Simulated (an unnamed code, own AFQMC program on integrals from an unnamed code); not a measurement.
# WCH₂ (singlet): quantum Monte Carlo beside coupled cluster at distance W1–C2 = 6.331 Å, def2-SVP

How near does AFQMC come to the top of the ladder for WCH₂ (singlet)?

Computed with the unnamed code, Gaussian basis, and an in-house AFQMC program on its integrals; all values are calculated. Level: def2-SVP, frozen cores.

To be run: CCSD(T) on RHF; CCSDT(Q) on RHF; PBE0 (unrestricted); B3LYP (unrestricted); Phaseless AFQMC, CISD trial on RHF; Phaseless AFQMC, single-determinant trial on RHF; UHF; CCSDT(Q) on UHF; Phaseless AFQMC, single-determinant trial on UHF.

17 further runs of the same task are left out: 4 for a known fault of the program, 13 that didn't finish.

**1. The geometry**

The geometry derives from a PBE0/def2-TZVP stationary point (not a proven minimum). One bond is set to the value named and the two fragments are kept rigid. No spin-orbit coupling is included. Elements past krypton take def2 core potentials.

4 atoms, charge 0, spin multiplicity 1.

Atoms are counted from 1 here; the program's logs count them from 0.

Bond lengths: C2–H3 1.090 Å, C2–H4 1.090 Å. Angles: H3–C2–H4 118.8°.

**2. CCSD(T) on RHF**

in.yaml

```yaml
crystal:
  periodic: [false, false, false]
  atoms:
    - {symbol: W, position_ang: [0.000000, 0.000000, 5.025601]}
    - {symbol: C, position_ang: [0.000000, 0.000000, -1.305399]}
    - {symbol: H, position_ang: [0.000000, -0.938755, -1.860101]}
    - {symbol: H, position_ang: [0.000000, 0.938755, -1.860101]}
basis:
  gaussian: {orbitals: def2-SVP}
magnetization: {spin_polarized: false}
correlation: {method: ccsd_t, electrons: outside_noble_gas, hamiltonian_folder: ham}
```

Command:

```
dft run in.yaml --threads 1 --pin off --events-out ev --progress --plain --max-ram 16896MiB --backend cuda --devices 0, --max-vram 18GiB
```

The program printed, cut to the lines that bear on the results:

```text
Functional definition: HF
  name "HF"
  cite "Fock, Z. Phys. 61, 126 (1930) doi:10.1007/BF01340294"
  parent pbe
[...]
571 factors; integrals over basis functions are off by at most 4.4e-4 eV
[...]
mean field -2858.10268487 eV, -105.0333363772 hartree, gradient 3.9e-10 eV, S^2 0.000000; 35 other end points of the search recorded, 0 dependent functions left out; unrestricted orbitals would lower it
[...]
determinant -2858.10268487 eV, -105.0333363772 hartree, with singles and doubles -2864.64395746 eV, -105.2737237114 hartree
determinant -2858.10207966 eV, -105.0333141362 hartree, with singles and doubles -2864.64339170 eV, -105.2737029198 hartree
determinant -2858.10192801 eV, -105.0333085634 hartree, with singles and doubles -2864.64325143 eV, -105.2736977652 hartree
determinant -2858.10180789 eV, -105.0333041489 hartree, with singles and doubles -2864.64316168 eV, -105.2736944668 hartree
determinant -2858.09940673 eV, -105.0332159081 hartree, with singles and doubles -2864.64094896 eV, -105.2736131510 hartree
determinant -2857.35399529 eV, -105.0058225427 hartree, with singles and doubles -2864.10431981 eV, -105.2538923934 hartree
determinant -2857.35383081 eV, -105.0058164984 hartree, with singles and doubles -2864.10422742 eV, -105.2538889982 hartree
determinant -2857.34795172 eV, -105.0056004458 hartree, with singles and doubles -2864.10162112 eV, -105.2537932185 hartree
[...]
determinant -2858.10268487 eV, -105.0333363772 hartree, with singles and doubles -2864.66563333 eV, -105.2745202849 hartree
determinant -2858.10207966 eV, -105.0333141362 hartree, with singles and doubles -2864.66509512 eV, -105.2745005059 hartree
determinant -2858.10192801 eV, -105.0333085634 hartree, with singles and doubles -2864.66495837 eV, -105.2744954803 hartree
determinant -2858.10180789 eV, -105.0333041489 hartree, with singles and doubles -2864.66486910 eV, -105.2744921997 hartree
determinant -2858.09940673 eV, -105.0332159081 hartree, with singles and doubles -2864.66273387 eV, -105.2744137317 hartree
determinant -2857.35399529 eV, -105.0058225427 hartree, with singles and doubles -2864.12984565 eV, -105.2548304506 hartree
determinant -2857.35383081 eV, -105.0058164984 hartree, with singles and doubles -2864.12974532 eV, -105.2548267635 hartree
determinant -2857.34795172 eV, -105.0056004458 hartree, with singles and doubles -2864.12657868 eV, -105.2547103917 hartree
unrestricted determinant -2861.42392980 eV, -105.1553898773 hartree, S^2 3.4887
5 core orbitals not correlated: weight in the atoms' cores, before any rotation towards them, 1.000 or more for the frozen orbitals, at most 0.000 for the correlated occupied ones
reference -2858.10268487 eV, -105.0333363772 hartree; 6, 6 occupied and 45, 45 virtual orbitals, 571 factors
second order -5.21650582 eV of doubles, -0.00000000 eV of singles
cycle   1  -6.56295329 eV  change   -4.8e-6 eV  update   6.1e-6
perturbative correction -0.28399079 eV, -0.0104364691 hartree
WARN: the results are in doubt because among natural orbitals full CI differs from the method by -0.084 eV
Total energy: -2864.94962895 eV, -105.2849569313 hartree
In doubt: among natural orbitals full CI differs from the method by -0.084 eV
```

Run time: 27 s. Hardware: 1 × NVIDIA H100 80GB HBM3 with 1 thread of AMD EPYC 7R13 (Zen 3), shared host; peak host memory 1.6 GiB.

From the report: correlation -6.8469 eV; T1 0.014; largest double amplitude 0.17. The program marks this result as in doubt; its last lines say why.

This run also writes the integrals to the folder ham.

**3. CCSDT(Q) on RHF**

in.yaml: that of step 2 with these lines changed.

```diff
@@ -10,2 +10,2 @@
 magnetization: {spin_polarized: false}
-correlation: {method: ccsd_t, electrons: outside_noble_gas, hamiltonian_folder: ham}
+correlation: {method: ccsdt_q, electrons: outside_noble_gas}
```

Same command.

The program printed, cut to the lines that bear on the results:

```text
Functional definition: HF
  name "HF"
  cite "Fock, Z. Phys. 61, 126 (1930) doi:10.1007/BF01340294"
  parent pbe
[...]
970 factors; integrals over basis functions are off by at most 5.3e-7 eV
[...]
mean field -2858.10268415 eV, -105.0333363511 hartree, gradient 9.4e-8 eV, S^2 0.000000; 35 other end points of the search recorded, 0 dependent functions left out; unrestricted orbitals would lower it
[...]
determinant -2858.10268415 eV, -105.0333363511 hartree, with singles and doubles -2864.64397274 eV, -105.2737242727 hartree
determinant -2858.10207906 eV, -105.0333141143 hartree, with singles and doubles -2864.64340736 eV, -105.2737034953 hartree
determinant -2858.10192744 eV, -105.0333085425 hartree, with singles and doubles -2864.64326690 eV, -105.2736983338 hartree
determinant -2858.10180735 eV, -105.0333041293 hartree, with singles and doubles -2864.64317675 eV, -105.2736950209 hartree
[...]
determinant -2857.35383072 eV, -105.0058164951 hartree, with singles and doubles -2864.12977067 eV, -105.2548276954 hartree
determinant -2857.34795072 eV, -105.0056004091 hartree, with singles and doubles -2864.12660166 eV, -105.2547112361 hartree
unrestricted determinant -2861.42394441 eV, -105.1553904143 hartree, S^2 3.4887
5 core orbitals not correlated: weight in the atoms' cores, before any rotation towards them, 1.000 or more for the frozen orbitals, at most 0.000 for the correlated occupied ones
reference -2858.10268415 eV, -105.0333363511 hartree; 6, 6 occupied and 45, 45 virtual orbitals, 970 factors
second order -5.21657100 eV of doubles, -0.00000000 eV of singles
cycle   1  -5.98024643 eV  change   -7.6e-1 eV  update   9.0e-2
[...]
cycle 130  -7.14528770 eV  change   -1.5e-8 eV  update   6.7e-7
perturbative correction -0.05025862 eV, -0.0018469701 hartree
WARN: in the space of 8 natural orbitals, full CI finds another state of this spin 0.446 eV below this run's state, or below the method's energy where it doesn't find this run's state
Total energy: -2865.29823047 eV, -105.2977678008 hartree
```

It took 34 s on 1 × NVIDIA H100 80GB HBM3 with 1 thread of AMD EPYC 7R13 (Zen 3), shared host; peak host memory 1.6 GiB.

From the report: correlation -7.1955 eV; T1 0.017; largest double amplitude 0.22. The report marks this result as in doubt.

**4. PBE0 (unrestricted)**

in.yaml: that of step 3 with these lines changed.

```diff
@@ -9,3 +9,4 @@
   gaussian: {orbitals: def2-SVP}
-magnetization: {spin_polarized: false}
-correlation: {method: ccsdt_q, electrons: outside_noble_gas}
+magnetization: {spin_polarized: true, initial_magnetization: 0}
+hamiltonian: {xc: {name: PBE0}}
+output: {orbitals: {seedname: orbitals}}
```

Command:

```
dft run in.yaml --threads 1 --pin off --events-out ev --progress --plain --max-ram 5632MiB --backend cpu
```

The program printed, cut to the lines that bear on the results:

```text
Functional definition: PBE0
  name "PBE0"
  cite "Adamo & Barone, J. Chem. Phys. 110, 6158 (1999) doi:10.1063/1.478522"
  cite "Perdew, Burke & Ernzerhof, Phys. Rev. Lett. 77, 3865 (1996) doi:10.1103/PhysRevLett.77.3865"
  parent pbe
[...]
571 factors; integrals over basis functions are off by at most 4.4e-4 eV
[...]
mean field -2882.74059460 eV, -105.9387628597 hartree, gradient 4.1e-6 eV, S^2 3.532036; 29 other end points of the search recorded, 0 dependent functions left out
reference -2882.74062460 eV, -105.9387639622 hartree; 11, 11 occupied and 45, 45 virtual orbitals, 571 factors
Total energy: -2882.74062460 eV, -105.9387639622 hartree
```

Run time: 4 min. Hardware: 1 thread of AMD EPYC 7R13 (Zen 3), shared host; peak memory 1.6 GiB.

From the report: ⟨S²⟩ of the determinant 3.532 (pure singlet: 0.00). The determinant is far from a pure spin state, so its energy mixes those of several spin states (harmless only where they are near-degenerate, as at dissociation).

**5. B3LYP (unrestricted)**

in.yaml: that of step 4 with these lines changed.

```diff
@@ -10,3 +10,2 @@
 magnetization: {spin_polarized: true, initial_magnetization: 0}
-hamiltonian: {xc: {name: PBE0}}
-output: {orbitals: {seedname: orbitals}}
+hamiltonian: {xc: {name: B3LYP}}
```

Launched as before.

The program printed, cut to the lines that bear on the results:

```text
Functional definition: B3LYP
  name "B3LYP"
  cite "Stephens, Devlin, Chabalowski & Frisch, J. Phys. Chem. 98, 11623 (1994) doi:10.1021/j100096a001"
  cite "Becke, Phys. Rev. A 38, 3098 (1988) doi:10.1103/PhysRevA.38.3098"
  cite "Lee, Yang & Parr, Phys. Rev. B 37, 785 (1988) doi:10.1103/PhysRevB.37.785"
  cite "Vosko, Wilk & Nusair, Can. J. Phys. 58, 1200 (1980) doi:10.1139/p80-159"
[...]
571 factors; integrals over basis functions are off by at most 4.4e-4 eV
[...]
mean field -2885.20028793 eV, -106.0291549226 hartree, gradient 2.2e-6 eV, S^2 3.387676; 29 other end points of the search recorded, 0 dependent functions left out
reference -2885.20053133 eV, -106.0291638672 hartree; 11, 11 occupied and 45, 45 virtual orbitals, 571 factors
Total energy: -2885.20053133 eV, -106.0291638672 hartree
```

It took 4.7 min on 1 thread of AMD EPYC 7R13 (Zen 3), shared host; peak memory 1.6 GiB.

From the report: ⟨S²⟩ of the determinant 3.388 (pure singlet: 0.00). The determinant is far from a pure spin state, so its energy mixes those of several spin states (harmless only where they are near-degenerate, as at dissociation).

**6. Phaseless AFQMC, CISD trial on RHF**

It reads the integrals that the CCSD(T) run on this determinant wrote.

Command:

```
afqmc ham --method phaseless --trial cisd --walkers 4000 --populations 20 --least-time 60 --time-step 0.005 --steps-per-block 50 --equilibration-blocks 40 --max-blocks 4000 --target-error 0.00042 --factor-cut 1e-05 --seed 2982 --release-times 0.24,0.5,1,1.5 --release-step 0.02 --release-every 3 --taylor-order 6
```

The program printed:

```text
orbitals 51  electrons 6 6  factors 383 of 571
reference energy -105.03333638 Eh
CCSD correlation -0.24118385 Eh in 23 cycles, weight of the determinant in the CISD state 0.7797
energy of the start -105.274527 Eh
 block  time / (1/Eh)  mean weight  energy / Eh
     1     0.250  1.0000  -105.270171
     2     0.500  0.9998  -105.270912
     3     0.750  0.9998  -105.272695
     4     1.000  1.0001  -105.273979
     5     1.250  0.9997  -105.275674
     6     1.500  0.9997  -105.276643
     7     1.750  0.9998  -105.277401
     8     2.000  0.9997  -105.277853
     9     2.250  1.0000  -105.278645
    10     2.500  0.9999  -105.279196
    11     2.750  0.9999  -105.279280
    13     3.250  0.9999  -105.279361
    15     3.750  0.9997  -105.280798
    17     4.250  1.0002  -105.281077
    19     4.750  1.0001  -105.281820
    21     5.250  1.0001  -105.281715
    23     5.750  1.0001  -105.281987
    25     6.250  1.0000  -105.283175
    27     6.750  0.9998  -105.283294
    29     7.250  0.9999  -105.282899
    31     7.750  1.0000  -105.284502
    33     8.250  1.0003  -105.283597
    35     8.750  1.0000  -105.284906
    37     9.250  1.0001  -105.284727
    39     9.750  0.9998  -105.285333
    41    10.250  1.0001  -105.285134
    43    10.750  0.9998  -105.285070
    45    11.250  1.0000  -105.286657
    47    11.750  0.9997  -105.288405
    49    12.250  0.9999  -105.287337
    51    12.750  0.9997  -105.285887
    53    13.250  1.0000  -105.286412
    55    13.750  0.9996  -105.288125
    57    14.250  1.0002  -105.285791
    59    14.750  0.9993  -105.286236
    61    15.250  1.0000  -105.287188
    63    15.750  1.0003  -105.286214
    65    16.250  1.0005  -105.284283
    67    16.750  1.0000  -105.286668
    69    17.250  0.9999  -105.287737
    71    17.750  0.9994  -105.285121
    73    18.250  0.9998  -105.285557
    75    18.750  0.9999  -105.286283
    77    19.250  0.9996  -105.287416
    79    19.750  1.0001  -105.286198
    81    20.250  1.0002  -105.286624
    83    20.750  0.9984  -105.287521
    85    21.250  0.9997  -105.287276
    87    21.750  0.9997  -105.287860
    89    22.250  1.0000  -105.285631
error from the spread of 20 populations
released: time / (1/Eh)  energy / Eh  error  mean overlap
  0.24  -105.287302  0.000448  1.0009
  0.50  -105.287619  0.000458  1.0000
  1.00  -105.288209  0.000557  0.9985
  1.50  -105.288847  0.000555  1.0007
energy -105.286682 +/- 0.000393 Eh
```

Hardware: 1 × NVIDIA H100 80GB HBM3 with 2 threads of AMD EPYC 7R13 (Zen 3), shared host.

Energy -2864.9966 ± 0.0107 eV. Caveats: constraint bias not in the error; large difference.

(Continued in part 2 of 2.)
